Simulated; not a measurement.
# PC5: one candidate of a structure search, part 3 of 4

Aim: relax a trial structure of PC5 and see where it ends.

DFT PBE, scalar-relativistic, plane waves, PAW. Earlier steps stand in the parts before.

## 5. Coarse relaxation, continued

The end of the coarse run is made exact in the group found at a tolerance of 0.06 Å and reduced to its primitive cell.

Input file input.yaml:

```yaml
crystal:
  lattice:
    - [0.0, 3.0663099464, 3.0663099464]
    - [3.0663099464, 0.0, 3.0663099464]
    - [3.0663099464, 3.0663099464, 0.0]
  atoms:
    - { symbol: P, position: [0.75, 0.75, 0.75] }
    - { symbol: C, position: [0.0912059828, 0.0912059828, 0.7263820515] }
    - { symbol: C, position: [0.7263820515, 0.0912059828, 0.0912059828] }
    - { symbol: C, position: [0.0912059828, 0.0912059828, 0.0912059828] }
    - { symbol: C, position: [0.0912059828, 0.7263820515, 0.0912059828] }
    - { symbol: C, position: [0.5, 0.5, 0.5] }
basis:
  ecutwfc: 420
kpoints:
  mp_grid: { grid: [6, 6, 6] }
hamiltonian:
  xc: pbe
scf:
  occupations: { method: gaussian, width: 0.1 }
  lower_state_search: "off"
output:
  forces: true
  stress: true
  eigenvalues: true
relax:
  adjacent_minimum: "off"
  f_tol: 0.04
  max_steps: 70
  cell: { stress_tol: 0.4 }
```

On the command line:

```console
> dft run input.yaml --threads 1 --pin off --max-ram 2560MiB --backend cpu --events-out ev --progress --plain --runs-dir out
```

What it wrote:

```text
Warning: RAYON_NUM_THREADS=1 ignored (pool sized by the plan → 1); use --threads N
Engine: dft, aarch64-unknown-linux-gnu
Pseudopotentials: kind: paw
Pseudopotential: P, paw, valence charge 5, recommended cutoff 420 eV (normal), P.paw
Pseudopotential: C, paw, valence charge 4, recommended cutoff 420 eV (normal), C.paw
Functional definition: PBE
  parameter kappa = 0.804
  parameter beta = 0.06672455060314922
  exchange = pbe_x(kappa = kappa, mu = beta*pi^2/3)
  correlation = pbe_c(beta = beta)
Crystal: 6 atoms, lattice volume = 57.660 Å³
Basis set: ecut = 420 eV, 1139 PW (Γ), exchange–correlation on 60×60×60 points (8 copies of the dense FFT grid, shifted against one another)
Bands: 19, of which v1, the nominal top of the filled ones, is band 13 counted from 1 (12 counted from 0)
Symmetry: 24 space group operations
Space group: F-43m (ITA 216), of the structure as read, at distance tolerance 3.9e-5 Å
k-points: 16 of 216 (time reversal used)
Non-local potential: P, projectors of the file, l = 0: 2, l = 1: 2, l = 2: 2
Non-local potential: C, projectors of the file, l = 0: 2, l = 1: 2, l = 2: 1
PAW form: soft (Blöchl's): semilocal exchange-correlation on the pseudo side does not see the compensation charge
PAW one-centre angular grid: P, 110 points (default); XC on 64 Gauss nodes
PAW one-centre angular grid: C, 110 points (default); XC on 64 Gauss nodes
Initial density: superposition of atomic densities (neutral atoms: chi_scale 0, normalization atom), corrected by the library's trained network
Initial wavefunctions: pseudopotential atomic-orbital guess
Functional: x = pbe(κ = 0.804, μ = 0.2195149727645171), c = pbe(β = 0.06672455060314922)
SCF iter   1: F=—  HF=-1989.493694 eV  |F-HF|=—  |Δ(HF+E_count)|=         —  Δρ=2.31e-2  dr2=6.76e-1  ethr=1.77e-3  ⟨swp⟩=6.1  Hψ=1706  notcnv=0
preconditioner: auto → none  [insulator: Δε(μ)=0.222 eV  Ē_g=9.356 eV  σ=0.100 eV  W_gap=0.76  n_scr=14 (ndim 8)  ℏωp=24.5 eV  f_vac=0.000  D(μ)=3.03/eV (n_scr^D=26)  ε∞_Penn≈7.8]
SCF iter   2: F=—  HF=-1989.409120 eV  |F-HF|=—  |Δ(HF+E_count)|=   8.46e-2  Δρ=8.80e-3  dr2=9.06e-2  ethr=1.77e-3  ⟨swp⟩=1.1  Hψ=436  notcnv=0  defer=1
SCF iter   3: F=—  HF=-1989.396497 eV  |F-HF|=—  |Δ(HF+E_count)|=   1.26e-2  Δρ=2.37e-3  dr2=5.36e-3  ethr=3.62e-4  ⟨swp⟩=2.1  Hψ=455  notcnv=0  defer=13
SCF iter   4: F=—  HF=-1989.395852 eV  |F-HF|=—  |Δ(HF+E_count)|=   6.45e-4  Δρ=5.91e-4  dr2=1.16e-4  ethr=2.14e-5  ⟨swp⟩=2.2  Hψ=451  notcnv=0  defer=13
SCF iter   5: F=—  HF=-1989.395952 eV  |F-HF|=—  |Δ(HF+E_count)|=   1.00e-4  Δρ=6.61e-5  dr2=1.98e-6  ethr=4.64e-7  ⟨swp⟩=2.2  Hψ=457  notcnv=0  defer=13
SCF iter   6: F=—  HF=-1989.395954 eV  |F-HF|=—  |Δ(HF+E_count)|=   1.99e-6  Δρ=9.47e-6  dr2=2.92e-8  ethr=4.00e-10  ⟨swp⟩=10.3  Hψ=1766  notcnv=0
SCF iter   7: F=-1989.395954 eV  HF=-1989.395954 eV  |F-HF|=7.37e-11  |Δ(HF+E_count)|=   2.73e-8  Δρ=4.74e-7  dr2=5.27e-11  ethr=1.17e-10  ⟨swp⟩=2.2  Hψ=1047  notcnv=0
SCF 1 converged in 7 iterations: F = -1989.395954 eV  dr2 = 5.27e-11
relax step   1: F+E_penalty+E_count = -1989.39595446 eV  Δ(F+E_penalty+E_count) = +0.000e0 eV  max|allowed force component| = 5.872e-2 eV/Å  Δτ_max = 0.0000 Å  P = -0.646 GPa  Ω = 57.660 Å³  (7 SCF iters, dr2 threshold 1.00e-7 eV, accepted)
Crystal: 6 atoms, lattice volume = 57.033 Å³
Initial density: handed on by an earlier stage of this run
Initial wavefunctions: those handed on with the density
iter 1 solved again at ethr=6.79e-7 eV; its pass at ethr=3.10e-3 eV (dr2=1.70e-4 eV) is discarded
SCF iter   1: F=—  HF=-1989.399758 eV  |F-HF|=—  |Δ(HF+E_count)|=         —  Δρ=5.06e-4  dr2=1.32e-4  ethr=6.79e-7  ⟨swp⟩=2.2  Hψ=2138  notcnv=0
preconditioner: auto → Kerker (q_TF=auto, 2.378 Å⁻¹)  [metal: Δε(μ)=0.117 eV  Ē_g=9.296 eV  σ=0.100 eV  W_gap=0.49  n_scr=14 (ndim 8)  ℏωp=24.6 eV  f_vac=0.000  D(μ)=2.64/eV (n_scr^D=14)]
SCF iter   2: F=—  HF=-1989.399748 eV  |F-HF|=—  |Δ(HF+E_count)|=   9.83e-6  Δρ=2.99e-4  dr2=5.19e-5  ethr=5.29e-7  ⟨swp⟩=1.0  Hψ=304  notcnv=0
iter 3 did not close the SCF: its close was put off for the readings that it lacked (scf_convergence_deferred on its scf_iter line)
SCF iter   3: F=-1989.399742 eV  HF=-1989.399742 eV  |F-HF|=2.73e-7  |Δ(HF+E_count)|=   6.03e-6  Δρ=3.23e-5  dr2=5.90e-7  ethr=2.07e-7  ⟨swp⟩=2.2  Hψ=450  notcnv=0
iter 4 did not close the SCF: its close was put off for the readings that it lacked (scf_convergence_deferred on its scf_iter line)
SCF iter   4: F=-1989.399742 eV  HF=-1989.399742 eV  |F-HF|=4.39e-9  |Δ(HF+E_count)|=   6.58e-8  Δρ=4.47e-6  dr2=1.26e-8  ethr=2.36e-9  ⟨swp⟩=2.4  Hψ=499  notcnv=0
iter 5 did not close the SCF: its close was put off for the readings that it lacked (scf_convergence_deferred on its scf_iter line)
SCF iter   5: F=-1989.399742 eV  HF=-1989.399742 eV  |F-HF|=4.87e-11  |Δ(HF+E_count)|=   2.53e-9  Δρ=7.60e-7  dr2=2.27e-10  ethr=5.04e-11  ⟨swp⟩=2.4  Hψ=501  notcnv=0
SCF iter   6: F=-1989.399742 eV  HF=-1989.399742 eV  |F-HF|=3.41e-12  |Δ(HF+E_count)|=  1.14e-10  Δρ=1.92e-7  dr2=1.36e-11  ethr=1.00e-12  ⟨swp⟩=2.1  Hψ=1115  notcnv=0
SCF 2 converged in 6 iterations: F = -1989.399742 eV  dr2 = 1.36e-11
relax step   2: F+E_penalty+E_count = -1989.39974208 eV  Δ(F+E_penalty+E_count) = -3.788e-3 eV  max|allowed force component| = 3.178e-2 eV/Å  Δτ_max = 0.0041 Å  P = +0.251 GPa  Ω = 57.033 Å³  energy of the carried Pulay correction = +1.705e-3 eV  (6 SCF iters, dr2 threshold 6.00e-7 eV, accepted)
Initial wavefunctions: pseudopotential atomic-orbital guess (no wavefunctions were taken with the density)
iter 1 solved again at ethr=1.81e-7 eV; its pass at ethr=3.10e-3 eV (dr2=4.52e-5 eV) is discarded
SCF iter   1: F=—  HF=-1989.397590 eV  |F-HF|=—  |Δ(HF+E_count)|=         —  Δρ=7.02e-5  dr2=4.72e-7  ethr=1.81e-7  ⟨swp⟩=3.4  Hψ=2615  notcnv=0
preconditioner: auto → Kerker (q_TF=auto, 2.378 Å⁻¹)  [metal: Δε(μ)=0.117 eV  Ē_g=9.295 eV  σ=0.100 eV  W_gap=0.49  n_scr=14 (ndim 8)  ℏωp=24.6 eV  f_vac=0.000  D(μ)=2.64/eV (n_scr^D=14)]
SCF iter   2: F=—  HF=-1989.397591 eV  |F-HF|=—  |Δ(HF+E_count)|=   4.51e-7  Δρ=3.77e-5  dr2=1.27e-7  ethr=1.89e-9  ⟨swp⟩=2.4  Hψ=467  notcnv=0
iter 3 did not close the SCF: its close was put off for the readings that it lacked (scf_convergence_deferred on its scf_iter line)
SCF iter   3: F=-1989.397591 eV  HF=-1989.397591 eV  |F-HF|=9.79e-10  |Δ(HF+E_count)|=   2.83e-7  Δρ=2.15e-6  dr2=5.18e-10  ethr=5.07e-10  ⟨swp⟩=2.0  Hψ=482  notcnv=0
iter 4 did not close the SCF: its close was put off for the readings that it lacked (scf_convergence_deferred on its scf_iter line)
SCF iter   4: F=-1989.397591 eV  HF=-1989.397591 eV  |F-HF|=1.16e-11  |Δ(HF+E_count)|=  9.61e-10  Δρ=4.22e-7  dr2=4.43e-11  ethr=2.07e-12  ⟨swp⟩=2.1  Hψ=525  notcnv=0
iter 5 did not close the SCF: its close was put off for the readings that it lacked (scf_convergence_deferred on its scf_iter line)
SCF iter   5: F=-1989.397591 eV  HF=-1989.397591 eV  |F-HF|=4.55e-13  |Δ(HF+E_count)|=  1.98e-11  Δρ=4.94e-8  dr2=1.81e-12  ethr=1.00e-12  ⟨swp⟩=1.0  Hψ=304  notcnv=0
SCF iter   6: F=-1989.397591 eV  HF=-1989.397591 eV  |F-HF|=9.09e-13  |Δ(HF+E_count)|=  1.14e-12  Δρ=1.25e-8  dr2=1.82e-13  ethr=1.00e-12  ⟨swp⟩=2.8  Hψ=993  notcnv=0
SCF 3 converged in 6 iterations: F = -1989.397591 eV  dr2 = 1.82e-13
relax step   3: F+E_penalty+E_count = -1989.39759081 eV  Δ(F+E_penalty+E_count) = +2.151e-3 eV  max|allowed force component| = 3.136e-2 eV/Å  Δτ_max = 0.0000 Å  P = +0.206 GPa  Ω = 57.033 Å³  stress off target by 2.06e-1 GPa  SCF on the basis re-selected at this cell (its energy is not comparable with the rows above)  (6 SCF iters)
basis re-selected at this cell: Δ(F+E_penalty+E_count) = +2.151e-3 eV, ΔP = -0.045 GPa vs the last step (what re-selecting the basis moved, of the pressure what is left beyond the Pulay correction that the steps carried, after the strain that the cell walked since its last selection, with what the two solves' SCF thresholds leave and, on support functions, any second-order correction that the steps lacked; it is no measure of the basis error at this ecutwfc). This SCF's stress stands 2.06e-1 GPa from its target on what of the cell is left free (relax.cell.stress_tol is 4.00e-1 GPa) and its largest allowed force component is 3.14e-2 eV/Å (relax.f_tol is 4.00e-2 eV/Å): within both
SCF converged after 6 iterations
Free energy (F): -1989.397591 eV
Harris-Foulkes:  -1989.397591 eV  (|F-HF|=9.09e-13)
Internal energy: -1989.384411 eV  (E = F + TS)
E sigma→0 (E₀):  -1989.391001 eV
Entropy (-TS):   -0.013180 eV (-2.197 meV/atom)
Fermi energy:    8.119327 eV
--- Per-component energies (eV) ---
  E_band       = 31.812646
  E_kinetic    = 476.553136
  E_local      = -492.938564  (includes V_loc(G=0)·N_el)
  E_nonlocal   = 174.166646
  E_hartree    = 125.926400
  E_xc         = -292.078460
  E_vxc        = -345.803515  (∫ρ·V_xc dr)
  E_paw        = -1058.402478  (= ΣΔE_a)
  E_vpaw       = -32.017875  (= ΣTr[D̂ρ^β])
  E_aug_tail   = 0.000022  (compensation charges beyond the density's cutoff)
  E_ewald      = -922.611113
  E_smearing   = -0.013180  (= −TS)
  E_closure    = -0.000000  (closes the sum)
  Σ components = -1989.397591   (vs F -1989.397591, Δ=0.00e0)
--- Forces (eV/Å), atoms counted from 1 ---
  atom   1  P      0.00000000    -0.00000000    -0.00000000
  atom   2  C     -0.03135559    -0.03135559     0.03135559
  atom   3  C      0.03135559    -0.03135559    -0.03135559
  atom   4  C      0.03135559     0.03135559     0.03135559
  atom   5  C     -0.03135559     0.03135559    -0.03135559
  atom   6  C     -0.00000000     0.00000000     0.00000000
  max |Σ_I F_I| component: 1.05e-15 eV/Å
--- Stress (GPa, compression-positive) ---
        0.205538      -0.000000       0.000000
       -0.000000       0.205538      -0.000000
        0.000000      -0.000000       0.205538
  P = ⅓ Tr σ = 0.2055 GPa (2.055 kbar)
--- Band table (eV; the first three rows and the last of 16) ---
  k-point 0: bands = ["-12.3858", "-3.9785", "-0.9383", "-0.9383", "-0.9383", "1.4100", "4.0209", "4.0209", "4.0209", "4.6267", "5.6647", "5.6647", "6.8650", "6.8650", "6.8650", "11.7009", "11.7009", "11.7009", "16.2070"]
  k-point 1: bands = ["-12.3080", "-4.3253", "-1.0237", "-1.0237", "-0.7885", "0.9404", "3.6493", "4.0724", "4.0724", "5.2351", "5.2351", "5.7476", "7.7297", "7.9408", "7.9408", "10.9819", "11.4190", "11.4190", "15.5854"]
  k-point 2: bands = ["-12.1420", "-4.9102", "-1.1711", "-1.1711", "-1.0810", "0.8929", "3.5443", "3.5443", "3.7190", "6.1256", "6.1256", "7.0851", "8.6756", "9.1855", "9.1855", "10.4292", "10.4292", "10.4820", "14.9262"]
  k-point 15: bands = ["-11.9510", "-4.6552", "-3.1013", "-2.4781", "-0.4924", "1.6778", "2.9833", "4.3833", "6.1576", "6.8318", "6.9393", "7.5473", "7.8510", "9.0153", "9.0567", "10.6524", "10.8911", "11.0329", "13.1084"]
--- Relaxed structure (2 steps of the walk, 2 accepted, 1 SCFs on fresh bases) ---
  F+E_penalty+E_count = -1989.39759081 eV   max|allowed force component| = 3.136e-2 eV/Å   (the final SCF, on the basis selected at the relaxed cell)
  cell:  # Å, volume = 57.0329 Å³
    - [1.019074406579118e-33, 3.0551451558251737, 3.0551451558251737]
    - [3.0551451558251737, -1.019074406579118e-34, 3.0551451558251737]
    - [3.0551451558251737, 3.0551451558251737, 4.076297626316472e-34]
  atoms:
    - { symbol: P, position: [0.7499999999999999, 0.7499999999999999, 0.7499999999999999] }
    - { symbol: C, position: [0.09159453225739557, 0.09159453225739557, 0.7252164032278133] }
    - { symbol: C, position: [0.7252164032278133, 0.09159453225739556, 0.09159453225739556] }
    - { symbol: C, position: [0.09159453225739558, 0.09159453225739558, 0.09159453225739558] }
    - { symbol: C, position: [0.09159453225739556, 0.7252164032278133, 0.09159453225739556] }
    - { symbol: C, position: [0.5, 0.5, 0.5] }
```

It took 8 s on 1 thread of Arm Neoverse V1, shared host; peak memory 0.31 GiB.

The steps of the relaxation:

| step | E - E(step 1) (eV/cell) | largest force component (eV/Å) | pressure (GPa) | volume (Å³) |
| --- | --- | --- | --- | --- |
| 1 | 0.0000 | 0.0587 | -0.65 | 57.66 |
| 2 | -0.0038 | 0.0318 | 0.25 | 57.03 |
| 3 | -0.0016 | 0.0314 | 0.21 | 57.03 |

Step 1 is the start. Step 3 repeats the geometry before it on a plane-wave basis chosen anew for that cell, so its energy need not be comparable with the rows above.

Lengths and angles in the start's conventional setting:

|  | before | after | change |
| --- | --- | --- | --- |
| a (Å) | 6.133 | 6.110 | -0.4 % |
| b (Å) | 6.133 | 6.110 | -0.4 % |
| c (Å) | 6.133 | 6.110 | -0.4 % |
| volume (Å³/atom) | 9.61 | 9.51 | -1.1 % |
| shortest distance (Å) | 1.582 | 1.583 | +0.1 % |
| space group (0.01 Å) | F-43m | F-43m | same |

Forces and stress were held to the start's 24 operations: a distortion of lower symmetry was not tested.

## 6. Spin check on a coarse mesh

Input file input.yaml:

```yaml
crystal:
  lattice:
    - [0.0, 3.0551451558, 3.0551451558]
    - [3.0551451558, 0.0, 3.0551451558]
    - [3.0551451558, 3.0551451558, 0.0]
  atoms:
    - { symbol: P, position: [0.25, 0.25, 0.25] }
    - { symbol: C, position: [0.9084054677, 0.9084054677, 0.9084054677], spin: 1.0 }
    - { symbol: C, position: [0.9084054677, 0.9084054677, 0.2747835968], spin: 1.0 }
    - { symbol: C, position: [0.9084054677, 0.2747835968, 0.9084054677], spin: 1.0 }
    - { symbol: C, position: [0.2747835968, 0.9084054677, 0.9084054677], spin: 1.0 }
    - { symbol: C, position: [0.5, 0.5, 0.5], spin: 1.0 }
basis:
  ecutwfc: 420
kpoints:
  mp_grid: { grid: [6, 6, 6] }
hamiltonian:
  xc: pbe
scf:
  occupations: { method: gaussian, width: 0.1 }
  lower_state_search: "off"
output:
  forces: true
  stress: true
  eigenvalues: true
  populations: true
magnetization:
  spin_polarized: true
```

On the command line:

```console
> dft run input.yaml --threads 1 --pin off --max-ram 2560MiB --backend cpu --events-out ev --progress --plain --runs-dir out
```

What it wrote, shortened:

```text
[...]
SCF converged after 18 iterations
Magnetization: 0.0000 μB (12.5000 up, 12.5000 down)
Absolute magnetization: 0.0000 μB (∫|ρ↑−ρ↓|, with the PAW one-centre terms)
Spin contamination: 0.0000 ħ² per cell (⟨S²⟩ above its minimum at these occupations)
[...]
--- Löwdin populations: 6 sites ---
  site symbol       q [e]    m [muB]
     0      P      4.1176     0.0000
     1      C      4.1223    -0.0000
     2      C      4.1223    -0.0000
     3      C      4.1223    -0.0000
     4      C      4.1223    -0.0000
     5      C      4.1025     0.0000
  spilling = 0.011629 (of n_electrons = 25.000000)
```

Run time: 9.7 s. Hardware: 1 thread of Arm Neoverse V1, shared host; peak memory 0.31 GiB.

Per atom:

| atom | Löwdin electrons |
| --- | --- |
| P1 | 4.12 |
| C2 | 4.12 |
| C3 | 4.12 |
| C4 | 4.12 |
| C5 | 4.12 |
| C6 | 4.10 |

The Löwdin counts miss 0.29 of the 25 electrons, which the atomic orbitals do not span, so they are no charges.

The same cell is solved with trial moments on C. The largest site moment that stays is 0.00 μB and the cell's total 0.00 μB. The workflow keeps spin only above 0.25 μB on a site, so the next run goes without spin.

(Continued in part 4 of 4.)
